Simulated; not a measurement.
# TiO: how settings move the results, part 2 of 2

This session on TiO sets out to sweep the k-point mesh.

DFT r2SCAN, scalar-relativistic, plane waves, PAW. The steps go on from the part before.

### Step 8. K-point mesh: 6×6×10

File input.yaml:

```yaml
crystal:
  lattice:
    - [4.989087772, 0.0, 0.0]
    - [-2.494543886, 4.3206767523, 0.0]
    - [0.0, 0.0, 2.87331344]
  atoms:
    - { symbol: Ti, position: [0.6666666667, 0.3333333333, 0.5] }
    - { symbol: Ti, position: [0.3333333333, 0.6666666667, 0.5] }
    - { symbol: Ti, position: [0.0, 0.0, 0.0] }
    - { symbol: O, position: [0.60555924, 0.60555924, 0.0] }
    - { symbol: O, position: [0.39444076, 0.0, 0.0] }
    - { symbol: O, position: [0.0, 0.39444076, 0.0] }
basis:
  ecutwfc: 500
kpoints:
  mp_grid: { grid: [6, 6, 10] }
hamiltonian:
  xc: r2scan
scf:
  occupations: { method: gaussian, width: 0.1 }
output:
  forces: true
  stress: true
  eigenvalues: true
```

On the command line:

```
$ dft run input.yaml --threads 1 --pin off --max-ram 2560MiB --backend cpu --events-out ev --progress --plain --runs-dir out
```

What it wrote, shortened:

```text
[...]
SCF converged after 9 iterations
Free energy (F): -9227.931308 eV
[...]
E sigma→0 (E₀):  -9227.928891 eV
Entropy (-TS):   -0.004834 eV (-0.806 meV/atom)
Fermi energy:    16.072848 eV
[...]
--- Forces (eV/Å), atoms counted from 1 ---
  atom   1  Ti    -0.00000000     0.00000000     0.00000000
  atom   2  Ti     0.00000000     0.00000000     0.00000000
  atom   3  Ti     0.00000000     0.00000000     0.00000000
  atom   4  O      0.01606944     0.02783308     0.00000000
  atom   5  O     -0.03213887     0.00000000     0.00000000
  atom   6  O      0.01606944    -0.02783308     0.00000000
[...]
--- Stress (GPa, compression-positive) ---
       -1.562670      -0.000000       0.000000
       -0.000000      -1.562670       0.000000
        0.000000       0.000000      -1.372471
  P = ⅓ Tr σ = -1.4993 GPa (-14.993 kbar)
--- Band table (eV; the first three rows and the last of 42) ---
[...]
```

Wall time 34 s (1 thread of Intel Xeon at 2.50GHz (Skylake/Cascade Lake), shared host); peak memory 0.53 GiB.

Read-out: -1537.9881 eV/atom at zero smearing, pressure -1.50 GPa, largest force 0.032 eV/Å and no gap on the mesh.

### Step 9. K-point mesh set to 12×12×14

Edit input.yaml of step 8 so:

```diff
@@ -15,3 +15,3 @@
 kpoints:
-  mp_grid: { grid: [6, 6, 10] }
+  mp_grid: { grid: [12, 12, 14] }
 hamiltonian:
```

On the command line:

```
$ dft run input.yaml --threads 1 --pin off --max-ram 2560MiB --backend cpu --events-out ev --progress --plain --runs-dir out
```

What it wrote, shortened:

```text
Warning: RAYON_NUM_THREADS=1 ignored (pool sized by the plan → 1); use --threads N
[...]
[... 4 set-up lines as earlier in the session ...]
[...]
Crystal: 6 atoms, lattice volume = 61.938 Å³
Basis set: ecut = 500 eV, 1565 PW (Γ), exchange–correlation on 160×160×96 points (64 copies of the dense FFT grid, shifted against one another)
Bands: 33, of which v1, the nominal top of the filled ones, is band 27 counted from 1 (26 counted from 0)
[... 2 set-up lines as earlier in the session ...]
k-points: 152 of 2016 (time reversal used)
[...]
SCF iter   1: F=—  HF=-9227.695228 eV  |F-HF|=—  |Δ(HF+E_count)|=         —  Δρ=2.53e-2  dr2=3.96e-1  dr2_τ=3.30e-1  ethr=1.77e-3  ⟨swp⟩=4.8  Hψ=19471  notcnv=0
[...]
SCF iter   9: F=-9227.935343 eV  HF=-9227.935343 eV  |F-HF|=3.75e-9  |Δ(HF+E_count)|=   7.44e-8  Δρ=5.76e-6  dr2=2.46e-8  dr2_τ=6.38e-10  ethr=1.85e-10  ⟨swp⟩=9.7  Hψ=19971  notcnv=0
[...]
SCF converged after 9 iterations
Free energy (F): -9227.935343 eV
[...]
E sigma→0 (E₀):  -9227.933984 eV
Entropy (-TS):   -0.002718 eV (-0.453 meV/atom)
Fermi energy:    16.075368 eV
[...]
--- Forces (eV/Å), atoms counted from 1 ---
  atom   1  Ti     0.00000000     0.00000000     0.00000000
  atom   2  Ti     0.00000000     0.00000000     0.00000000
  atom   3  Ti    -0.00000000    -0.00000000     0.00000000
  atom   4  O      0.01643118     0.02845963     0.00000000
  atom   5  O     -0.03286235     0.00000000     0.00000000
  atom   6  O      0.01643118    -0.02845963     0.00000000
[...]
--- Stress (GPa, compression-positive) ---
       -1.525907      -0.000000       0.000000
       -0.000000      -1.525907       0.000000
        0.000000       0.000000      -1.495180
  P = ⅓ Tr σ = -1.5157 GPa (-15.157 kbar)
--- Band table (eV; the first three rows and the last of 152) ---
[...]
```

It took 99 s on 1 thread of Intel Xeon at 2.50GHz (Skylake/Cascade Lake), shared host; peak memory 0.68 GiB.

Result: -1537.9890 eV/atom at zero smearing, pressure -1.52 GPa, largest force 0.033 eV/Å and no gap on the mesh.

### Step 10. K-point mesh set to 12×12×16

Edit input.yaml of step 9 so:

```diff
@@ -15,3 +15,3 @@
 kpoints:
-  mp_grid: { grid: [12, 12, 14] }
+  mp_grid: { grid: [12, 12, 16] }
 hamiltonian:
```

On the command line:

```
$ dft run input.yaml --threads 1 --pin off --max-ram 2560MiB --backend cpu --events-out ev --progress --plain --runs-dir out
```

What it wrote, shortened:

```text
Warning: RAYON_NUM_THREADS=1 ignored (pool sized by the plan → 1); use --threads N
[...]
[... 4 set-up lines as earlier in the session ...]
[...]
Crystal: 6 atoms, lattice volume = 61.938 Å³
Basis set: ecut = 500 eV, 1565 PW (Γ), exchange–correlation on 160×160×96 points (64 copies of the dense FFT grid, shifted against one another)
Bands: 33, of which v1, the nominal top of the filled ones, is band 27 counted from 1 (26 counted from 0)
[... 2 set-up lines as earlier in the session ...]
k-points: 171 of 2304 (time reversal used)
[...]
SCF iter   1: F=—  HF=-9227.694713 eV  |F-HF|=—  |Δ(HF+E_count)|=         —  Δρ=2.53e-2  dr2=3.97e-1  dr2_τ=3.30e-1  ethr=1.77e-3  ⟨swp⟩=4.8  Hψ=21914  notcnv=0
[...]
SCF iter   9: F=-9227.934749 eV  HF=-9227.934749 eV  |F-HF|=1.96e-9  |Δ(HF+E_count)|=   8.19e-8  Δρ=5.95e-6  dr2=2.60e-8  dr2_τ=8.47e-10  ethr=1.85e-10  ⟨swp⟩=9.7  Hψ=22520  notcnv=0
[...]
SCF converged after 9 iterations
Free energy (F): -9227.934749 eV
[...]
E sigma→0 (E₀):  -9227.933238 eV
Entropy (-TS):   -0.003023 eV (-0.504 meV/atom)
Fermi energy:    16.063233 eV
[...]
--- Forces (eV/Å), atoms counted from 1 ---
  atom   1  Ti    -0.00000000     0.00000000     0.00000000
  atom   2  Ti    -0.00000000    -0.00000000     0.00000000
  atom   3  Ti    -0.00000000    -0.00000000     0.00000000
  atom   4  O      0.01574601     0.02727289     0.00000000
  atom   5  O     -0.03149202     0.00000000     0.00000000
  atom   6  O      0.01574601    -0.02727289     0.00000000
[...]
--- Stress (GPa, compression-positive) ---
       -1.557682      -0.000000       0.000000
       -0.000000      -1.557682       0.000000
        0.000000       0.000000      -1.408608
  P = ⅓ Tr σ = -1.5080 GPa (-15.080 kbar)
--- Band table (eV; the first three rows and the last of 171) ---
[...]
```

Wall time 1.9 min (1 thread of Intel Xeon at 2.50GHz (Skylake/Cascade Lake), shared host); peak memory 0.7 GiB.

Result: -1537.9889 eV/atom at zero smearing, pressure -1.51 GPa, largest force 0.031 eV/Å and no gap on the mesh.

### Step 11. K-point mesh: 12×12×18

Edit input.yaml of step 10 so:

```diff
@@ -15,3 +15,3 @@
 kpoints:
-  mp_grid: { grid: [12, 12, 16] }
+  mp_grid: { grid: [12, 12, 18] }
 hamiltonian:
```

On the command line:

```
$ dft run input.yaml --threads 1 --pin off --max-ram 2560MiB --backend cpu --events-out ev --progress --plain --runs-dir out
```

What it wrote, shortened:

```text
[...]
SCF converged after 9 iterations
Free energy (F): -9227.934734 eV
[...]
E sigma→0 (E₀):  -9227.933142 eV
Entropy (-TS):   -0.003184 eV (-0.531 meV/atom)
Fermi energy:    16.065221 eV
[...]
--- Forces (eV/Å), atoms counted from 1 ---
  atom   1  Ti    -0.00000000     0.00000000     0.00000000
  atom   2  Ti    -0.00000000    -0.00000000     0.00000000
  atom   3  Ti    -0.00000000    -0.00000000     0.00000000
  atom   4  O      0.01601410     0.02773724     0.00000000
  atom   5  O     -0.03202821     0.00000000     0.00000000
  atom   6  O      0.01601410    -0.02773724     0.00000000
[...]
--- Stress (GPa, compression-positive) ---
       -1.537779      -0.000000       0.000000
       -0.000000      -1.537779       0.000000
        0.000000       0.000000      -1.451240
  P = ⅓ Tr σ = -1.5089 GPa (-15.089 kbar)
--- Band table (eV; the first three rows and the last of 190) ---
[...]
```

It took 2.1 min on 1 thread of Intel Xeon at 2.50GHz (Skylake/Cascade Lake), shared host; peak memory 0.74 GiB.

Result: -1537.9889 eV/atom at zero smearing, pressure -1.51 GPa, largest force 0.032 eV/Å and no gap on the mesh.

### Step 12. K-point mesh set to 12×12×20

Edit input.yaml of step 11 so:

```diff
@@ -15,3 +15,3 @@
 kpoints:
-  mp_grid: { grid: [12, 12, 18] }
+  mp_grid: { grid: [12, 12, 20] }
 hamiltonian:
```

On the command line:

```
$ dft run input.yaml --threads 1 --pin off --max-ram 2560MiB --backend cpu --events-out ev --progress --plain --runs-dir out
```

What it wrote, shortened:

```text
[...]
SCF converged after 9 iterations
Free energy (F): -9227.934687 eV
[...]
E sigma→0 (E₀):  -9227.933061 eV
Entropy (-TS):   -0.003251 eV (-0.542 meV/atom)
Fermi energy:    16.072880 eV
[...]
--- Forces (eV/Å), atoms counted from 1 ---
  atom   1  Ti     0.00000000     0.00000000     0.00000000
  atom   2  Ti     0.00000000    -0.00000000     0.00000000
  atom   3  Ti    -0.00000000    -0.00000000     0.00000000
  atom   4  O      0.01634279     0.02830654     0.00000000
  atom   5  O     -0.03268558     0.00000000     0.00000000
  atom   6  O      0.01634279    -0.02830654     0.00000000
[...]
--- Stress (GPa, compression-positive) ---
       -1.521998      -0.000000       0.000000
       -0.000000      -1.521998       0.000000
        0.000000       0.000000      -1.487882
  P = ⅓ Tr σ = -1.5106 GPa (-15.106 kbar)
--- Band table (eV; the first three rows and the last of 209) ---
[...]
```

Wall time 2.3 min (1 thread of Intel Xeon at 2.50GHz (Skylake/Cascade Lake), shared host); peak memory 0.77 GiB.

Result: -1537.9888 eV/atom at zero smearing, pressure -1.51 GPa, largest force 0.033 eV/Å and no gap on the mesh.

### Step 13. K-point mesh: 18×18×24

Edit input.yaml of step 12 so:

```diff
@@ -15,3 +15,3 @@
 kpoints:
-  mp_grid: { grid: [12, 12, 20] }
+  mp_grid: { grid: [18, 18, 24] }
 hamiltonian:
```

On the command line:

```
$ dft run input.yaml --threads 1 --pin off --max-ram 2560MiB --backend cpu --events-out ev --progress --plain --runs-dir out
```

What it wrote, shortened:

```text
[...]
SCF converged after 9 iterations
Free energy (F): -9227.935031 eV
[...]
E sigma→0 (E₀):  -9227.933731 eV
Entropy (-TS):   -0.002599 eV (-0.433 meV/atom)
Fermi energy:    16.070337 eV
[...]
--- Forces (eV/Å), atoms counted from 1 ---
  atom   1  Ti    -0.00000000     0.00000000     0.00000000
  atom   2  Ti    -0.00000000     0.00000000     0.00000000
  atom   3  Ti    -0.00000000    -0.00000000     0.00000000
  atom   4  O      0.01583985     0.02743542     0.00000000
  atom   5  O     -0.03167969     0.00000000     0.00000000
  atom   6  O      0.01583985    -0.02743542     0.00000000
[...]
--- Stress (GPa, compression-positive) ---
       -1.544466      -0.000000       0.000000
       -0.000000      -1.544466       0.000000
        0.000000       0.000000      -1.452082
  P = ⅓ Tr σ = -1.5137 GPa (-15.137 kbar)
--- Band table (eV; the first three rows and the last of 481) ---
[...]
```

It took 5.4 min on 1 thread of Intel Xeon at 2.50GHz (Skylake/Cascade Lake), shared host; peak memory 1.2 GiB.

Read-out: -1537.9890 eV/atom at zero smearing, pressure -1.51 GPa, largest force 0.032 eV/Å and no gap on the mesh.

### Step 14. What the k-point mesh changes

Energies are per atom, extrapolated to zero smearing, and count from the run at 18×18×24. Pressure is positive in compression.

| mesh | ΔE (meV/atom) | pressure (GPa) | largest change of a force component (eV/Å) | irreducible points | SCF cycles | CPU time |
| --- | --- | --- | --- | --- | --- | --- |
| 1×1×1 | 710 | 17.36 | 0.342 | 1 | 10 | 5.4 s |
| 3×3×2 | -93.1 | -3.66 | 0.221 | 6 | 8 | 7.1 s |
| 3×3×4 | 0.02 | -1.51 | 0.008 | 9 | 8 | 9.2 s |
| 6×6×6 | -0.04 | -1.50 | 0.005 | 28 | 8 | 19 s |
| 6×6×8 | 0.43 | -1.50 | 0.008 | 35 | 9 | 23 s |
| 6×6×10 | 0.81 | -1.50 | 0.000 | 42 | 9 | 34 s |
| 12×12×12 | 0.05 | -1.51 | 0.003 | 133 | 9 | 2.1 min |
| 12×12×14 | -0.04 | -1.52 | 0.001 | 152 | 9 | 99 s |
| 12×12×16 | 0.08 | -1.51 | 0.000 | 171 | 9 | 1.9 min |
| 12×12×18 | 0.10 | -1.51 | 0.000 | 190 | 9 | 2.1 min |
| 12×12×20 | 0.11 | -1.51 | 0.001 | 209 | 9 | 2.3 min |
| 18×18×24 | 0.00 | -1.51 | 0.000 | 481 | 9 | 5.4 min |

CPU times come from a shared host, so they are rough.

### Step 15. Results

What follows sums up all 2 parts.

| quantity | value |
| --- | --- |
| k-point mesh: within 10 and 1 meV/atom of 18×18×24 from | 3×3×4; 3×3×4 |

In words: For the k-point mesh, the energy stays within 1 meV/atom of the reference from 3×3×4 on, at about 0.028 of the reference's time. The reference is only the best run made, not a proven limit. The error changes sign along the series, since a k mesh isn't variational, and a metal needs dense meshes to resolve its Fermi surface. Forces stay within 0.01 eV/Å of the reference from 3×3×4 on. Spin polarisation is off in the runs that give these values; a magnetic solution could lie lower.
